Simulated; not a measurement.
# TiSi2: a line through a two-coordinate scan

How does the energy of TiSi₂ (Cmcm, No. 63; 6 atoms in the cell) vary with volume per atom, at stretch along b over the lengths across it = 1.055?

Program: an electronic-structure code. Level of theory: DFT PBEsol, scalar-relativistic, plane waves, PAW. These are calculated values, not measurements.

16 further runs of the same task are left out: 16 set aside as unsound or not needed.

### Step 1. The starting structure

Symmetry: Cmcm, No. 63, orthorhombic system. Conventional cell: a = 3.517 Å, b = 13.348 Å, c = 3.555 Å, α = 90.00°, β = 90.00°, γ = 90.00°. Ti (site symmetry m2m) has 10 Si at 2.56 to 2.79 Å as nearest neighbours. Si (site symmetry m2m) has 2 Si at 2.39 Å and 6 Ti at 2.56 to 2.79 Å as nearest neighbours. Around Si (site symmetry m2m) lie 4 Si at 2.50 Å and 4 Ti at 2.64 to 2.65 Å.

Coordinates:

```
CELL_PARAMETERS angstrom
1.75836 -6.67410 0.00000
1.75836 6.67410 0.00000
0.00000 0.00000 3.55541
ATOMIC_POSITIONS crystal
Ti 0.89751 0.10249 0.75000
Ti 0.10249 0.89751 0.25000
Si 0.55998 0.44002 0.75000
Si 0.44002 0.55998 0.25000
Si 0.24972 0.75028 0.75000
Si 0.75028 0.24972 0.25000
```

It goes back to an entry of the Materials Project, which need not be the stable form.

It is the result of an earlier relaxation at this level (volume 13.91 Å³/atom; gap on the mesh: none (metal)).

### Step 2. Plan of the line

The energy is mapped over volume and the cell's shape.

First coordinate, volume per atom: 7 values from 12.795 to 15.021 Å³. Second coordinate, stretch along b over the lengths across it, relative to the relaxed cell: 7 values from 0.923 to 1.083.

Nothing else is relaxed (fractional coordinates fixed). Energies count from the relaxed crystal. Points are written as (first, second).

### Step 3. Point (12.795 Å³, 1.055)

input.yaml reads:

```yaml
crystal:
  lattice:
    - [1.6799421967, -6.7265288296, 0.0]
    - [1.6799421967, 6.7265288296, 0.0]
    - [0.0, 0.0, 3.3968486606]
  atoms:
    - { symbol: Ti, position: [0.8975108623, 0.1024891377, 0.75] }
    - { symbol: Ti, position: [0.1024891377, 0.8975108623, 0.25] }
    - { symbol: Si, position: [0.5599809709, 0.4400190291, 0.75] }
    - { symbol: Si, position: [0.4400190291, 0.5599809709, 0.25] }
    - { symbol: Si, position: [0.2497198722, 0.7502801278, 0.75] }
    - { symbol: Si, position: [0.7502801278, 0.2497198722, 0.25] }
basis:
  ecutwfc: 520.0
kpoints:
  mp_grid: { grid: [14, 14, 12] }
hamiltonian:
  xc: pbesol
  pseudopotentials: { kind: paw, paw: { folder: soft_1 } }
scf:
  occupations: { method: gaussian, width: 0.15 }
output:
  forces: true
  stress: true
  eigenvalues: true
```

Launch:

```console
dft run input.yaml --threads 4 --pin off --max-ram 8192MiB --backend cpu --events-out ev --progress --plain --runs-dir out
```

Log, cut to the lines that bear on the results:

```text
Warning: <dir> the record states the generating functional pbe (its physics header spells it `PBE`), which answers neither for hamiltonian.xc's functional nor for the pbesol family's — results may be inconsistent (PPs are generated against a specific XC)
[...]
Warning: RAYON_NUM_THREADS=4 ignored (pool sized by the plan → 4); use --threads N
[...]
Pseudopotentials: kind: paw
Pseudopotential: Ti, paw, valence charge 12, recommended cutoff 420 eV (normal), <dir>
Pseudopotential: Si, paw, valence charge 4, recommended cutoff 420 eV (normal), <dir>
Functional definition: PBEsol
[...]
Crystal: 6 atoms, lattice volume = 76.770 Å³
Basis set: ecut = 520 eV, 2043 PW (Γ), FFT grids on a1+a2, a2, a3, exchange–correlation on 50×108×54 points (8 copies of the dense FFT grid, shifted against one another)
Bands: 26, of which v1, the nominal top of the filled ones, is band 20 counted from 1 (19 counted from 0)
Symmetry: 8 space group operations
Space group: Cmcm (ITA 63), of the structure as read, at distance tolerance 4.3e-5 Å
k-points: 399 of 2352
[...]
SCF iter   1: F=—  HF=-7438.128502 eV  |F-HF|=—  |Δ(HF+E_count)|=         —  Δρ=4.04e-2  dr2=3.32e0  ethr=3.10e-3  ⟨swp⟩=6.2  Hψ=49465  notcnv=0
[...]
SCF iter   7: F=-7437.351877 eV  HF=-7437.351877 eV  |F-HF|=3.13e-8  |Δ(HF+E_count)|=   4.38e-7  Δρ=9.94e-6  dr2=4.81e-8  ethr=2.50e-10  ⟨swp⟩=10.2  Hψ=52050  notcnv=0
[...]
SCF converged after 7 iterations
Free energy (F): -7437.351877 eV
[...]
E sigma→0 (E₀):  -7437.344284 eV
Entropy (-TS):   -0.015186 eV (-2.531 meV/atom)
Fermi energy:    14.424881 eV
[...]
--- Forces (eV/Å), atoms counted from 1 ---
  atom   1  Ti     0.00000000     0.29397788     0.00000000
  atom   2  Ti     0.00000000    -0.29397788     0.00000000
  atom   3  Si     0.00000000     0.05476719     0.00000000
  atom   4  Si     0.00000000    -0.05476719     0.00000000
  atom   5  Si     0.00000000     0.01376790     0.00000000
  atom   6  Si     0.00000000    -0.01376790     0.00000000
[...]
--- Stress (GPa, compression-positive) ---
       21.925117       0.000000       0.000000
        0.000000       4.435734       0.000000
        0.000000       0.000000      23.935403
  P = ⅓ Tr σ = 16.7654 GPa (167.654 kbar)
--- Band table (eV; the first three rows and the last of 399) ---
  k-point 0: bands = ["-41.8510", "-41.8375", "-18.4056", "-18.3019", "-18.2915", "-18.2841", "-18.2814", "-18.2584", "0.5655", "2.9968", "5.2779", "10.9935", "11.1947", "11.3351", "11.4561", "11.9151", "11.9253", "12.1543", "12.5281", "15.0170", "15.3797", "15.3966", "15.4123", [...]
[...]
```

Run time: 34 s. Hardware: 4 threads of Arm Neoverse N1, shared host; peak memory 0.98 GiB.

Energy on the map's scale: 79 meV/atom.

### Step 4. A run with other settings

input.yaml, as its differences from that of step 3:

```diff
@@ -18,8 +18,12 @@
   xc: pbesol
-  pseudopotentials: { kind: paw, paw: { folder: soft_1 } }
+  pseudopotentials: { kind: nc }
 scf:
   occupations: { method: gaussian, width: 0.15 }
+  max_iter: 80
 output:
   forces: true
+  eigenvalues: true
   stress: true
-  eigenvalues: true
+magnetization:
+  spin_polarized: true
+  spin_orbit: true
```

Launch:

```console
dft run input.yaml --threads 4 --pin off --max-ram 8192MiB --backend cpu --events-out ev --progress --plain --runs-dir out
```

Log:

```text
Error: 2 input errors — fix all and re-run
  1. inconsistent input (magnetization.spin_orbit, magnetization.noncollinear): true requires noncollinear: true — spin–orbit coupling acts on 2-spinor wavefunctions; set both flags
  2. inconsistent input (magnetization.spin_orbit, hamiltonian.pseudopotentials.kind): true requires a fully-relativistic hamiltonian.pseudopotentials.kind (nc_fr or paw_fr), or kind: all_electron without datasets and paw, which then solves Dirac's equation on LAPW. paw_fr resolves this project's PAW files (source: dft) by j as it reads them
```

Run time: 0.04 s. Hardware: 4 threads of Arm Neoverse N1, shared host; peak memory 0.03 GiB.

### Step 5. Reading the log

Nothing was computed: the input was turned down at the start. It says: «2 input errors — fix all and re-run 1. inconsistent input (magnetization.spin_orbit, magnetization.noncollinear): true requires noncollinear: true — spin–orbit coupling acts on 2-spinor wavefunctions; set both flags»

The suspect setting: magnetization.spin_orbit is true. Spin-orbit coupling needs two-component spinors and fully relativistic potentials, and the input doesn't provide both.

What to do: delete magnetization.spin_orbit (the default then holds).

### Step 6. The run at (13.166 Å³, 1.055)

input.yaml, as its differences from that of step 3:

```diff
@@ -2,5 +2,5 @@
   lattice:
-    - [1.6799421967, -6.7265288296, 0.0]
-    - [1.6799421967, 6.7265288296, 0.0]
-    - [0.0, 0.0, 3.3968486606]
+    - [1.6960247763, -6.7909238637, 0.0]
+    - [1.6960247763, 6.7909238637, 0.0]
+    - [0.0, 0.0, 3.4293676895]
   atoms:
@@ -25 +25,5 @@
   eigenvalues: true
+  write_density: true
+  write_potential: true
+  elf: true
+  volumetric_format: npy
```

Launch:

```console
dft run input.yaml --threads 4 --pin off --max-ram 8192MiB --backend cpu --events-out ev --progress --plain --runs-dir out
```

Log, cut to the lines that bear on the results:

```text
[...]
SCF converged after 7 iterations
Free energy (F): -7437.543636 eV
[...]
E sigma→0 (E₀):  -7437.535819 eV
Entropy (-TS):   -0.015634 eV (-2.606 meV/atom)
Fermi energy:    13.970121 eV
[...]
--- Forces (eV/Å), atoms counted from 1 ---
  atom   1  Ti     0.00000000     0.34408869     0.00000000
  atom   2  Ti     0.00000000    -0.34408869     0.00000000
  atom   3  Si     0.00000000     0.14274221     0.00000000
  atom   4  Si     0.00000000    -0.14274221     0.00000000
  atom   5  Si     0.00000000     0.00619726     0.00000000
  atom   6  Si     0.00000000    -0.00619726     0.00000000
[...]
--- Stress (GPa, compression-positive) ---
       15.680059       0.000000       0.000000
        0.000000       0.223683       0.000000
        0.000000       0.000000      17.010858
  P = ⅓ Tr σ = 10.9715 GPa (109.715 kbar)
--- Band table (eV; the first three rows and the last of 399) ---
  k-point 0: bands = ["-42.3881", "-42.3763", "-18.9214", "-18.8282", "-18.8162", "-18.8124", "-18.8109", "-18.7865", "0.3140", "2.6639", "4.9554", "10.6047", "10.8033", "10.9550", "11.0509", "11.4866", "11.5543", "11.7099", "12.0983", "14.5472", "14.8942", "14.9355", "14.9955", [...]
[...]
```

Run time: 44 s. Hardware: 4 threads of Arm Neoverse N1, shared host; peak memory 0.99 GiB.

The maps below are laid out on this run's own conventional cell (a, b, c = 3.392, 13.582, 3.429 Å).

Density in a lattice plane of the grid's cell (edges 13.58 and 3.43 Å, at 0.000 of the third edge), which holds Ti and Si.

Values in e/Å³, 6 rows by 12 columns:
```
0.17 7.62 0.64 0.22 0.15 0.26 0.40 0.24 0.30 0.19 0.31 0.20
0.17 7.62 0.64 0.22 0.15 0.26 0.40 0.24 0.30 0.19 0.31 0.20
0.16 0.58 0.30 0.39 0.21 0.42 0.46 0.42 0.21 0.39 0.30 0.58
0.17 0.20 0.31 0.19 0.30 0.24 0.40 0.26 0.15 0.22 0.64 7.62
0.17 0.20 0.31 0.19 0.30 0.24 0.40 0.26 0.15 0.22 0.64 7.62
0.16 0.58 0.30 0.39 0.21 0.42 0.46 0.42 0.21 0.39 0.30 0.58
```
Columns run along the first of these edges and rows up along the second, over one cell in 12 and 6 even steps from the bottom left corner. Atoms in the plane (fractional): Ti at (0.10, 0.75), Ti at (0.90, 0.25), Si at (0.44, 0.75), Si at (0.56, 0.25), Si at (0.75, 0.75), Si at (0.25, 0.25).

ELF in the same plane.

Ten even steps from '0' (0.10) to '9' (0.75):
```
129913301742665485368224
129913301742665485368224
201129754799999745792110
142286358456624710331992
142286358456624710331992
201129754799999745792110
```
Columns run along the first of these edges and rows up along the second, over one cell in 24 and 6 even steps from the bottom left corner. Atoms in the plane (fractional): Ti at (0.10, 0.75), Ti at (0.90, 0.25), Si at (0.44, 0.75), Si at (0.56, 0.25), Si at (0.75, 0.75), Si at (0.25, 0.25).

Both are smooth fields of the valence electrons: close to the nuclei they are not physical.

Outside the cores ELF peaks at 0.79 on the Si–Si line, 1.1 Å from Si; 0.78 beside Si, off the lines to its neighbours, 1.0 Å from Si; 0.74 on the Si–Ti line, 1.0 Å from Si.

That is 47 meV/atom from the zero.

### Step 7. Grid point (13.537 Å³, 1.055)

input.yaml, as its differences from that of step 6:

```diff
@@ -2,5 +2,5 @@
   lattice:
-    - [1.6960247763, -6.7909238637, 0.0]
-    - [1.6960247763, 6.7909238637, 0.0]
-    - [0.0, 0.0, 3.4293676895]
+    - [1.7118080001, -6.8541202704, 0.0]
+    - [1.7118080001, 6.8541202704, 0.0]
+    - [0.0, 0.0, 3.4612814201]
   atoms:
@@ -25,5 +25 @@
   eigenvalues: true
-  write_density: true
-  write_potential: true
-  elf: true
-  volumetric_format: npy
```

Launch:

```console
dft run input.yaml --threads 4 --pin off --max-ram 8192MiB --backend cpu --events-out ev --progress --plain --runs-dir out
```

Log, cut to the lines that bear on the results:

```text
Warning: <dir> the record states the generating functional pbe (its physics header spells it `PBE`), which answers neither for hamiltonian.xc's functional nor for the pbesol family's — results may be inconsistent (PPs are generated against a specific XC)
[...]
Warning: RAYON_NUM_THREADS=4 ignored (pool sized by the plan → 4); use --threads N
[...]
[... 4 set-up lines as earlier in the session ...]
[...]
Crystal: 6 atoms, lattice volume = 81.222 Å³
Basis set: ecut = 520 eV, 2187 PW (Γ), FFT grids on a1+a2, a2, a3, exchange–correlation on 54×108×54 points (8 copies of the dense FFT grid, shifted against one another)
Bands: 26, of which v1, the nominal top of the filled ones, is band 20 counted from 1 (19 counted from 0)
[... 2 set-up lines as earlier in the session ...]
k-points: 399 of 2352
[...]
SCF iter   1: F=—  HF=-7438.378713 eV  |F-HF|=—  |Δ(HF+E_count)|=         —  Δρ=3.82e-2  dr2=3.10e0  ethr=3.10e-3  ⟨swp⟩=6.1  Hψ=48638  notcnv=0
[...]
SCF iter   7: F=-7437.660204 eV  HF=-7437.660204 eV  |F-HF|=2.78e-8  |Δ(HF+E_count)|=   3.71e-7  Δρ=9.37e-6  dr2=4.54e-8  ethr=2.50e-10  ⟨swp⟩=10.0  Hψ=51443  notcnv=0
[...]
SCF converged after 7 iterations
Free energy (F): -7437.660204 eV
[...]
E sigma→0 (E₀):  -7437.652148 eV
Entropy (-TS):   -0.016112 eV (-2.685 meV/atom)
Fermi energy:    13.536265 eV
[...]
--- Forces (eV/Å), atoms counted from 1 ---
  atom   1  Ti     0.00000000     0.38865132     0.00000000
  atom   2  Ti     0.00000000    -0.38865132     0.00000000
  atom   3  Si     0.00000000     0.21740166     0.00000000
  atom   4  Si     0.00000000    -0.21740166     0.00000000
  atom   5  Si     0.00000000    -0.00062991     0.00000000
  atom   6  Si     0.00000000     0.00062991     0.00000000
[...]
--- Stress (GPa, compression-positive) ---
       10.225871       0.000000       0.000000
        0.000000      -3.407595       0.000000
        0.000000       0.000000      10.954549
  P = ⅓ Tr σ = 5.9243 GPa (59.243 kbar)
--- Band table (eV; the first three rows and the last of 399) ---
[... band rows left out ...]
[...]
```

It took 34 s on 4 threads of Arm Neoverse N1, shared host; peak memory 1 GiB.

Energy on the map's scale: 27 meV/atom.

### Step 8. Point (13.908 Å³, 1.055)

input.yaml, as its differences from that of step 7:

```diff
@@ -2,5 +2,5 @@
   lattice:
-    - [1.7118080001, -6.8541202704, 0.0]
-    - [1.7118080001, 6.8541202704, 0.0]
-    - [0.0, 0.0, 3.4612814201]
+    - [1.7273110291, -6.9161947699, 0.0]
+    - [1.7273110291, 6.9161947699, 0.0]
+    - [0.0, 0.0, 3.4926285957]
   atoms:
```

Launch:

```console
dft run input.yaml --threads 4 --pin off --max-ram 8192MiB --backend cpu --events-out ev --progress --plain --runs-dir out
```

Log, cut to the lines that bear on the results:

```text
Warning: <dir> the record states the generating functional pbe (its physics header spells it `PBE`), which answers neither for hamiltonian.xc's functional nor for the pbesol family's — results may be inconsistent (PPs are generated against a specific XC)
[...]
Warning: RAYON_NUM_THREADS=4 ignored (pool sized by the plan → 4); use --threads N
[...]
[... 4 set-up lines as earlier in the session ...]
[...]
Crystal: 6 atoms, lattice volume = 83.449 Å³
Basis set: ecut = 520 eV, 2283 PW (Γ), FFT grids on a1+a2, a2, a3, exchange–correlation on 54×108×54 points (8 copies of the dense FFT grid, shifted against one another)
Bands: 26, of which v1, the nominal top of the filled ones, is band 20 counted from 1 (19 counted from 0)
[... 1 set-up line as earlier in the session ...]
Space group: Cmcm (ITA 63), of the structure as read, at distance tolerance 4.4e-5 Å
k-points: 399 of 2352
[...]
SCF iter   1: F=—  HF=-7438.403016 eV  |F-HF|=—  |Δ(HF+E_count)|=         —  Δρ=3.72e-2  dr2=3.00e0  ethr=3.10e-3  ⟨swp⟩=6.1  Hψ=48295  notcnv=0
[...]
SCF iter   7: F=-7437.711268 eV  HF=-7437.711268 eV  |F-HF|=2.94e-8  |Δ(HF+E_count)|=   3.91e-7  Δρ=9.62e-6  dr2=4.82e-8  ethr=2.50e-10  ⟨swp⟩=9.9  Hψ=51360  notcnv=0
[...]
SCF converged after 7 iterations
Free energy (F): -7437.711268 eV
[...]
E sigma→0 (E₀):  -7437.702971 eV
Entropy (-TS):   -0.016594 eV (-2.766 meV/atom)
Fermi energy:    13.121704 eV
[...]
--- Forces (eV/Å), atoms counted from 1 ---
  atom   1  Ti    -0.00000000     0.42806554     0.00000000
  atom   2  Ti     0.00000000    -0.42806554    -0.00000000
  atom   3  Si    -0.00000000     0.28049328     0.00000000
  atom   4  Si     0.00000000    -0.28049328    -0.00000000
  atom   5  Si     0.00000000    -0.00674778    -0.00000000
  atom   6  Si    -0.00000000     0.00674778     0.00000000
[...]
--- Stress (GPa, compression-positive) ---
        5.459597      -0.000000       0.000000
       -0.000000      -6.540665       0.000000
        0.000000       0.000000       5.655179
  P = ⅓ Tr σ = 1.5247 GPa (15.247 kbar)
--- Band table (eV; the first three rows and the last of 399) ---
[... band rows left out ...]
[...]
```

Run time: 33 s. Hardware: 4 threads of Arm Neoverse N1, shared host; peak memory 1 GiB.

On the map this point reads 19 meV/atom.

### Step 9. The run at (14.279 Å³, 1.055)

input.yaml, as its differences from that of step 8:

```diff
@@ -2,5 +2,5 @@
   lattice:
-    - [1.7273110291, -6.9161947699, 0.0]
-    - [1.7273110291, 6.9161947699, 0.0]
-    - [0.0, 0.0, 3.4926285957]
+    - [1.7425296368, -6.9771304401, 0.0]
+    - [1.7425296368, 6.9771304401, 0.0]
+    - [0.0, 0.0, 3.5234006708]
   atoms:
```

Launch:

```console
dft run input.yaml --threads 4 --pin off --max-ram 8192MiB --backend cpu --events-out ev --progress --plain --runs-dir out
```

Log, cut to the lines that bear on the results:

```text
Warning: <dir> the record states the generating functional pbe (its physics header spells it `PBE`), which answers neither for hamiltonian.xc's functional nor for the pbesol family's — results may be inconsistent (PPs are generated against a specific XC)
[...]
Warning: RAYON_NUM_THREADS=4 ignored (pool sized by the plan → 4); use --threads N
[...]
[... 4 set-up lines as earlier in the session ...]
[...]
Crystal: 6 atoms, lattice volume = 85.674 Å³
Basis set: ecut = 520 eV, 2327 PW (Γ), FFT grids on a1+a2, a2, a3, exchange–correlation on 54×108×54 points (8 copies of the dense FFT grid, shifted against one another)
Bands: 26, of which v1, the nominal top of the filled ones, is band 20 counted from 1 (19 counted from 0)
[... 2 set-up lines as earlier in the session ...]
k-points: 399 of 2352
[...]
SCF iter   1: F=—  HF=-7438.371589 eV  |F-HF|=—  |Δ(HF+E_count)|=         —  Δρ=3.62e-2  dr2=2.90e0  ethr=3.10e-3  ⟨swp⟩=6.0  Hψ=47948  notcnv=0
[...]
SCF iter   7: F=-7437.705232 eV  HF=-7437.705232 eV  |F-HF|=3.20e-8  |Δ(HF+E_count)|=   4.35e-7  Δρ=1.01e-5  dr2=5.33e-8  ethr=2.50e-10  ⟨swp⟩=9.8  Hψ=51562  notcnv=0
[...]
SCF converged after 7 iterations
Free energy (F): -7437.705232 eV
[...]
E sigma→0 (E₀):  -7437.696699 eV
Entropy (-TS):   -0.017067 eV (-2.845 meV/atom)
Fermi energy:    12.725596 eV
[...]
--- Forces (eV/Å), atoms counted from 1 ---
  atom   1  Ti     0.00000000     0.46258282     0.00000000
  atom   2  Ti     0.00000000    -0.46258282     0.00000000
  atom   3  Si     0.00000000     0.33344127     0.00000000
  atom   4  Si     0.00000000    -0.33344127     0.00000000
  atom   5  Si     0.00000000    -0.01220266     0.00000000
  atom   6  Si     0.00000000     0.01220266     0.00000000
[...]
--- Stress (GPa, compression-positive) ---
        1.298612       0.000000       0.000000
        0.000000      -9.241775       0.000000
        0.000000       0.000000       1.024377
  P = ⅓ Tr σ = -2.3063 GPa (-23.063 kbar)
--- Band table (eV; the first three rows and the last of 399) ---
[... band rows left out ...]
[...]
```

Run time: 35 s. Hardware: 4 threads of Arm Neoverse N1, shared host; peak memory 1.1 GiB.

On the map this point reads 20 meV/atom.

### Step 10. The run at (14.650 Å³, 1.055)

input.yaml, as its differences from that of step 9:

```diff
@@ -2,5 +2,5 @@
   lattice:
-    - [1.7425296368, -6.9771304401, 0.0]
-    - [1.7425296368, 6.9771304401, 0.0]
-    - [0.0, 0.0, 3.5234006708]
+    - [1.7574923784, -7.037041616, 0.0]
+    - [1.7574923784, 7.037041616, 0.0]
+    - [0.0, 0.0, 3.5536553835]
   atoms:
```

Launch:

```console
dft run input.yaml --threads 4 --pin off --max-ram 8192MiB --backend cpu --events-out ev --progress --plain --runs-dir out
```

Log, cut to the lines that bear on the results:

```text
[...]
SCF converged after 8 iterations
Free energy (F): -7437.649464 eV
[...]
E sigma→0 (E₀):  -7437.640698 eV
Entropy (-TS):   -0.017531 eV (-2.922 meV/atom)
Fermi energy:    12.346349 eV
[...]
--- Forces (eV/Å), atoms counted from 1 ---
  atom   1  Ti     0.00000000     0.49255677     0.00000000
  atom   2  Ti     0.00000000    -0.49255677     0.00000000
  atom   3  Si     0.00000000     0.37761699     0.00000000
  atom   4  Si     0.00000000    -0.37761699     0.00000000
  atom   5  Si     0.00000000    -0.01706588     0.00000000
  atom   6  Si     0.00000000     0.01706588     0.00000000
[...]
--- Stress (GPa, compression-positive) ---
       -2.337514       0.000000       0.000000
        0.000000     -11.572850       0.000000
        0.000000       0.000000      -3.024268
  P = ⅓ Tr σ = -5.6449 GPa (-56.449 kbar)
--- Band table (eV; the first three rows and the last of 399) ---
  k-point 0: bands = ["-44.3089", "-44.3019", "-20.7755", "-20.7121", "-20.7047", "-20.7021", "-20.6957", "-20.6762", "-0.5541", "1.5162", "3.8234", "9.1852", "9.4233", "9.6040", "9.6290", "9.9220", "10.1567", "10.2636", "10.5760", "12.8664", "13.0195", "13.1585", "13.2264", "13.5803", [...]
[...]
```

Run time: 41 s. Hardware: 4 threads of Arm Neoverse N1, shared host; peak memory 1.1 GiB.

That is 29 meV/atom from the zero.

(Part 1 of 2 ends here.)
